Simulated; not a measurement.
# GaSb: the cost of one run

Computed with an electronic-structure code (DFT PBEsol, scalar-relativistic, plane waves, PAW, unless a step's input says otherwise).

The COD entry's cell or inner coordinates are ideal or old and differ from later refinements, so a difference from it is no clean test against experiment.

6 further runs of the same task are left out: 1 that didn't finish, 5 set aside as unsound or not needed.

### 1 The starting structure

The structure is cubic, space group F-43m (No. 216). Conventional cell: a = 5.878 Å, b = 5.878 Å, c = 5.878 Å, α = 90.00°, β = 90.00°, γ = 90.00°. In (site symmetry -43m) has 4 P at 2.55 Å in its first shell of neighbours. P (site symmetry -43m) is surrounded by 4 In at 2.55 Å.

Coordinates:

```cif
data_structure
_symmetry_space_group_name_H-M 'P 1'
_symmetry_Int_Tables_number 1
_cell_length_a 4.1565
_cell_length_b 4.1565
_cell_length_c 4.1565
_cell_angle_alpha 60.000
_cell_angle_beta 60.000
_cell_angle_gamma 60.000
_cell_volume 50.78
loop_
_atom_site_label
_atom_site_type_symbol
_atom_site_fract_x
_atom_site_fract_y
_atom_site_fract_z
_atom_site_occupancy
In1 In 0.00000 0.00000 0.00000 1
P1 P 0.75000 0.75000 0.75000 1
```

This cell was relaxed beforehand with the same method: volume 25.39 Å³/atom, gap on the mesh 0.57 eV.

### 2 The film's bulk: GaSb

Relaxed beforehand at this level: -5075.7672 eV/atom, gap on the mesh none (metal).

```cif
data_structure
_symmetry_space_group_name_H-M 'F-43m'
_symmetry_Int_Tables_number 216
_cell_length_a 6.1112
_cell_length_b 6.1112
_cell_length_c 6.1112
_cell_angle_alpha 90.000
_cell_angle_beta 90.000
_cell_angle_gamma 90.000
_cell_volume 228.24
loop_
_atom_site_label
_atom_site_type_symbol
_atom_site_symmetry_multiplicity
_atom_site_Wyckoff_symbol
_atom_site_fract_x
_atom_site_fract_y
_atom_site_fract_z
_atom_site_occupancy
Ga1 Ga 4 a 0.00000 0.00000 0.00000 1
Sb1 Sb 4 c 0.25000 0.25000 0.25000 1
```


### 3 The film's bulk on the base's lattice

The (110) plane of GaSb is fitted to the (110) plane of InP, a strain of -3.8 % along x and -3.8 % along y; the third vector and the atoms relax.

Input file input.yaml:

```yaml
crystal:
  lattice:
    - [4.1565024029, 0.0, 0.0]
    - [0.0, 5.8781820702, 0.0]
    - [2.0782512014, -2.9390910351, 2.2638417641]
  atoms:
    - { symbol: Ga, position: [0.0, 0.0, 0.0] }
    - { symbol: Sb, position: [0.5, 0.75, 0.0] }
basis:
  ecutwfc: 420
kpoints:
  mp_grid: { grid: [8, 6, 15] }
hamiltonian:
  xc: pbesol
scf:
  occupations: { method: gaussian, width: 0.1 }
output:
  forces: true
  stress: true
  eigenvalues: true
  write_density: true
  write_potential: true
  elf: true
  volumetric_format: npy
relax:
  adjacent_minimum: "off"
  f_tol: 0.01
  max_steps: 50
  cell: { fix: [a, b, gamma], stress_tol: 0.1 }
```

Started as:

```sh
$ dft run input.yaml --threads 2 --pin off --max-ram 5120MiB --backend cpu --events-out ev --progress --plain --runs-dir out
```

What time and memory should one allow on 2 threads of Arm Neoverse V2, shared host?

About 91 s, with a peak of 0.69 GiB.
